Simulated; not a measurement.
# B₂FGaH₄: one molecule under many settings, part 2 of 2

Gaussian basis; the settings change from run to run.

## (7) PBE0/ANO-RCC-VTZP

Options: unrestricted orbitals, D3(BJ) dispersion.

Input file in.yaml:

```yaml
crystal:
  periodic: [false, false, false]
  atoms:
    - {symbol: B, position_ang: [-0.821621, 1.747362, 0.340292]}
    - {symbol: Ga, position_ang: [-0.259829, -0.146221, -0.332424]}
    - {symbol: B, position_ang: [1.202353, -1.578241, 0.074033]}
    - {symbol: F, position_ang: [-1.344932, -0.702604, -1.631917]}
    - {symbol: H, position_ang: [-0.377728, 2.746054, -0.147439]}
    - {symbol: H, position_ang: [-1.596733, 1.890930, 1.240862]}
    - {symbol: H, position_ang: [2.256556, -1.580123, -0.492505]}
    - {symbol: H, position_ang: [1.034033, -2.434256, 0.893399]}
basis:
  gaussian: {orbitals: ANO-RCC-VTZP}
magnetization: {spin_polarized: true, initial_magnetization: 0}
hamiltonian: {xc: {name: PBE0}, dispersion: d3bj}
```

On the command line:

```console
$ dft run in.yaml --threads 2 --pin off --events-out ev --progress --plain --max-ram 4352MiB
```

Standard output:

```text
Functional definition: PBE0
  name "PBE0"
  cite "Adamo & Barone, J. Chem. Phys. 110, 6158 (1999) doi:10.1063/1.478522"
  cite "Perdew, Burke & Ernzerhof, Phys. Rev. Lett. 77, 3865 (1996) doi:10.1103/PhysRevLett.77.3865"
  parent pbe
  parameter a = 0.25
  parameter kappa = 0.804
  parameter beta = 0.06672455060314922
  exchange = (1 - a)*pbe_x(kappa = kappa, mu = beta*pi^2/3) + a*exact_x
  correlation = pbe_c(beta = beta)
1519 factors; their error is unknown
mean field evaluation 1: about -57018.2008 eV, gradient 3.3e1 eV
mean field evaluation 2: about -57008.3783 eV, gradient 6.9e1 eV
mean field evaluation 4: about -57021.9244 eV, gradient 3.7e0 eV
mean field evaluation 8: about -57021.9493 eV, gradient 2.5e-2 eV
mean field evaluation 16: about -57022.2295 eV, gradient 2.3e-5 eV
mean field -57022.22950401 eV, -2095.5282832169 hartree, gradient 2.3e-5 eV, S^2 0.000000; 0 other end points of the search recorded, 0 dependent functions left out
reference -57022.22954721 eV, -2095.5282848046 hartree; 27, 27 occupied and 162, 162 virtual orbitals, 1519 factors
Total energy: -57022.32993109 eV, -2095.5319738443 hartree
Relativity: scalar
```

Run time: 16 s. Hardware: 2 threads of Intel Xeon at 2.70GHz, shared host; peak memory 0.75 GiB.

⟨S²⟩ 0.000.

## (8) BLYP/STO-3G

This run has unrestricted orbitals.

in.yaml: that of step 7 with these lines changed.

```diff
@@ -12,4 +12,5 @@
 basis:
-  gaussian: {orbitals: ANO-RCC-VTZP}
+  gaussian: {orbitals: STO-3G}
 magnetization: {spin_polarized: true, initial_magnetization: 0}
-hamiltonian: {xc: {name: PBE0}, dispersion: d3bj}
+hamiltonian: {xc: {name: BLYP}}
+output: {forces: true}
```

Same command.

Standard output, cut to the lines that bear on the results:

```text
Functional definition: BLYP
  name "BLYP"
  cite "Becke, Phys. Rev. A 38, 3098 (1988) doi:10.1103/PhysRevA.38.3098"
  cite "Lee, Yang & Parr, Phys. Rev. B 37, 785 (1988) doi:10.1103/PhysRevB.37.785"
[...]
435 factors; integrals over basis functions are off by at most 1.3e-4 eV
[...]
mean field -55836.45770120 eV, -2051.9519732088 hartree, gradient 9.4e-6 eV, S^2 0.000000; 8 other end points of the search recorded, 0 dependent functions left out
[...]
reference -55836.45794605 eV, -2051.9519822066 hartree; 27, 27 occupied and 10, 10 virtual orbitals, 435 factors
Total energy: -55836.45794605 eV, -2051.9519822066 hartree
Atom 0 at    -0.821621     1.747362     0.340292 Å, force     0.700788    -2.665564    -1.023890 eV/Å
Atom 1 at    -0.259829    -0.146221    -0.332424 Å, force    -0.535648    -0.274695    -0.640136 eV/Å
Atom 2 at     1.202353    -1.578241     0.074033 Å, force    -2.105278     1.945422    -0.654903 eV/Å
Atom 3 at    -1.344932    -0.702604    -1.631917 Å, force     2.118133     1.086084     2.536788 eV/Å
Atom 4 at    -0.377728     2.746054    -0.147439 Å, force    -0.080922    -0.446318     0.158512 eV/Å
Atom 5 at    -1.596733     1.890930     1.240862 Å, force     0.331479    -0.157200    -0.312192 eV/Å
Atom 6 at     2.256556    -1.580123    -0.492505 Å, force    -0.421372     0.111277     0.202717 eV/Å
Atom 7 at     1.034033    -2.434256     0.893399 Å, force    -0.007181     0.400994    -0.266896 eV/Å
Dipole moment:    -0.114383    -0.058664    -0.137040 e Å
```

Run time: 5.5 s. Hardware: 2 threads of Intel Xeon at 2.70GHz, shared host.

Largest force 3.479 eV/Å, dipole 0.90 D, ⟨S²⟩ 0.000.

## (9) LC-wPBE/aug-cc-pVDZ

Options: atoms shaken by 0.03 Å, the search for lower states set to full.

Input file in.yaml:

```yaml
crystal:
  periodic: [false, false, false]
  atoms:
    - {symbol: B, position_ang: [-0.797541, 1.757741, 0.395517]}
    - {symbol: Ga, position_ang: [-0.281382, -0.159263, -0.304094]}
    - {symbol: B, position_ang: [1.199093, -1.586810, 0.076805]}
    - {symbol: F, position_ang: [-1.322343, -0.750334, -1.580000]}
    - {symbol: H, position_ang: [-0.354522, 2.700255, -0.179454]}
    - {symbol: H, position_ang: [-1.594859, 1.890097, 1.218014]}
    - {symbol: H, position_ang: [2.198608, -1.544762, -0.494709]}
    - {symbol: H, position_ang: [1.006116, -2.470691, 0.891948]}
basis:
  gaussian: {orbitals: aug-cc-pVDZ}
hamiltonian: {xc: {name: LC-wPBE}}
scf: {lower_state_search: full}
output: {forces: true}
```

Same command.

Standard output, cut to the lines that bear on the results:

```text
Functional definition: LC-wPBE
  name "LC-wPBE"
  cite "Vydrov & Scuseria, J. Chem. Phys. 125, 234109 (2006) doi:10.1063/1.2409292"
  cite "Heyd & Scuseria, J. Chem. Phys. 120, 7274 (2004) doi:10.1063/1.1668634"
  cite "Ernzerhof & Perdew, J. Chem. Phys. 109, 3313 (1998) doi:10.1063/1.476928"
  cite "Perdew, Burke & Ernzerhof, Phys. Rev. Lett. 77, 3865 (1996) doi:10.1103/PhysRevLett.77.3865"
  parent pbe
[...]
1274 factors; their error is unknown
676 factors; integrals over basis functions are off by at most 1.0e-5 eV
[...]
mean field -56501.34863190 eV, -2076.3862642326 hartree, gradient 3.1e-5 eV, S^2 0.000000; 0 other end points of the search recorded, 0 dependent functions left out
[...]
reference -56501.34863192 eV, -2076.3862642333 hartree; 27, 27 occupied and 114, 114 virtual orbitals, 1274 factors
Total energy: -56501.34863192 eV, -2076.3862642333 hartree
Atom 0 at    -0.797541     1.757741     0.395517 Å, force     0.570302    -0.996997    -1.353620 eV/Å
Atom 1 at    -0.281382    -0.159263    -0.304094 Å, force     0.850094     0.417370     1.021474 eV/Å
Atom 2 at     1.199093    -1.586810     0.076805 Å, force    -1.541796     0.016063     0.826093 eV/Å
Atom 3 at    -1.322343    -0.750334    -1.580000 Å, force    -0.686655    -0.256626    -0.756236 eV/Å
Atom 4 at    -0.354522     2.700255    -0.179454 Å, force     0.152264     0.386528     0.060412 eV/Å
Atom 5 at    -1.594859     1.890097     1.218014 Å, force    -0.779605     0.321874     1.058989 eV/Å
Atom 6 at     2.198608    -1.544762    -0.494709 Å, force     1.263667    -0.090830    -0.608229 eV/Å
Atom 7 at     1.006116    -2.470691     0.891948 Å, force     0.171728     0.202618    -0.248883 eV/Å
Dipole moment:     0.322340     0.213193     0.407600 e Å
```

Wall time 6.5 s (2 threads of Intel Xeon at 2.70GHz, shared host).

Largest force 1.775 eV/Å, dipole 2.70 D.

## (10) SVWN5/ANO-RCC-VTZP

Set apart from the defaults: finite nuclei.

Input file in.yaml:

```yaml
crystal:
  periodic: [false, false, false]
  atoms:
    - {symbol: B, position_ang: [-0.821621, 1.747362, 0.340292]}
    - {symbol: Ga, position_ang: [-0.259829, -0.146221, -0.332424]}
    - {symbol: B, position_ang: [1.202353, -1.578241, 0.074033]}
    - {symbol: F, position_ang: [-1.344932, -0.702604, -1.631917]}
    - {symbol: H, position_ang: [-0.377728, 2.746054, -0.147439]}
    - {symbol: H, position_ang: [-1.596733, 1.890930, 1.240862]}
    - {symbol: H, position_ang: [2.256556, -1.580123, -0.492505]}
    - {symbol: H, position_ang: [1.034033, -2.434256, 0.893399]}
basis:
  gaussian: {orbitals: ANO-RCC-VTZP, nuclear_model: gaussian}
hamiltonian: {xc: {name: SVWN5}}
output: {forces: true}
```

The command is unchanged.

Standard output, cut to the lines that bear on the results:

```text
Functional definition: SVWN5
  name "SVWN5"
  cite "Dirac, Proc. Camb. Phil. Soc. 26, 376 (1930) doi:10.1017/S0305004100016108"
  cite "Slater, Phys. Rev. 81, 385 (1951) doi:10.1103/PhysRev.81.385"
  cite "Vosko, Wilk & Nusair, Can. J. Phys. 58, 1200 (1980) doi:10.1139/p80-159"
[...]
1433 factors; their error is unknown
[...]
mean field -56914.32927101 eV, -2091.5630227916 hartree, gradient 3.9e-5 eV, S^2 0.000000; 0 other end points of the search recorded, 0 dependent functions left out
[...]
reference -56914.32932460 eV, -2091.5630247611 hartree; 27, 27 occupied and 162, 162 virtual orbitals, 1433 factors
Total energy: -56914.32932460 eV, -2091.5630247611 hartree
Relativity: scalar
Atom 0 at    -0.821621     1.747362     0.340292 Å, force     0.091479    -0.551083    -0.257653 eV/Å
Atom 1 at    -0.259829    -0.146221    -0.332424 Å, force     0.130085     0.066605     0.155771 eV/Å
Atom 2 at     1.202353    -1.578241     0.074033 Å, force    -0.463230     0.360524    -0.184770 eV/Å
Atom 3 at    -1.344932    -0.702604    -1.631917 Å, force     0.165767     0.084997     0.198771 eV/Å
Atom 4 at    -0.377728     2.746054    -0.147439 Å, force     0.110976     0.099397    -0.093180 eV/Å
Atom 5 at    -1.596733     1.890930     1.240862 Å, force    -0.094393    -0.044800     0.139910 eV/Å
Atom 6 at     2.256556    -1.580123    -0.492505 Å, force     0.132491     0.063820    -0.095802 eV/Å
Atom 7 at     1.034033    -2.434256     0.893399 Å, force    -0.073175    -0.079460     0.136953 eV/Å
Dipole moment:     0.354473     0.181745     0.424489 e Å
```

Run time: 8 s. Hardware: 2 threads of Intel Xeon at 2.70GHz, shared host.

Largest force 0.615 eV/Å, dipole 2.80 D.

## (11) All runs side by side

| level | charge | multiplicity | geometry | functions | energy (eV) | time |
| --- | --- | --- | --- | --- | --- | --- |
| PBE/def2-TZVP | 0 | 1 | relaxed | 165 | -56499.904 | 2.4 s |
| HSE06/def2-TZVPP | 0 | 1 | shaken | 197 | -56499.417 | 5.5 s |
| MP2/cc-pVTZ-DK | 0 | 3 | shaken | 189 | -56978.960 | 41 s |
| PBEsol/aug-cc-pVTZ | 1 | 2 | shaken, point charge | 289 | -56433.996 | 14 s |
| PBE/def2-SVP | 0 | 1 | shaken | 94 | -56486.186 | 2.4 s |
| PBE0/ANO-RCC-VTZP | 0 | 1 | relaxed | 189 | -57022.330 | 16 s |
| BLYP/STO-3G | 0 | 1 | relaxed | 37 | -55836.458 | 5.5 s |
| LC-wPBE/aug-cc-pVDZ | 0 | 1 | shaken | 141 | -56501.349 | 6.5 s |
| SVWN5/ANO-RCC-VTZP | 0 | 1 | relaxed | 189 | -56914.329 | 8 s |

## (12) Results

This closing draws on all 2 parts.

```
                                         quantity                 value
                                             runs                     9
                                         quickest  PBE/def2-TZVP, 2.4 s
                                          slowest  MP2/cc-pVTZ-DK, 41 s
spread of total energies, same state and geometry             1185.9 eV
                  dipole, same state and geometry        0.90 to 2.80 D
```

**Reading.** MP2/cc-pVTZ-DK took 17 times as long as PBE/def2-TZVP. The jobs differ in tasks and options as well as level. Total energies at one charge and spin differ by 1186 eV between levels, so only differences within one level mean anything. Some of these runs are scalar-relativistic and others not, which shifts the totals of all-electron atoms past neon by eV; core potentials, where a basis has them, take the core out of the total altogether. At the PBE0-D4/def2-TZVP geometry and in the same state, runs without warnings or point charges leave forces up to 3.48 eV/Å (BLYP/STO-3G). At that geometry and state the dipole changes by 210 % between the lowest and highest value.
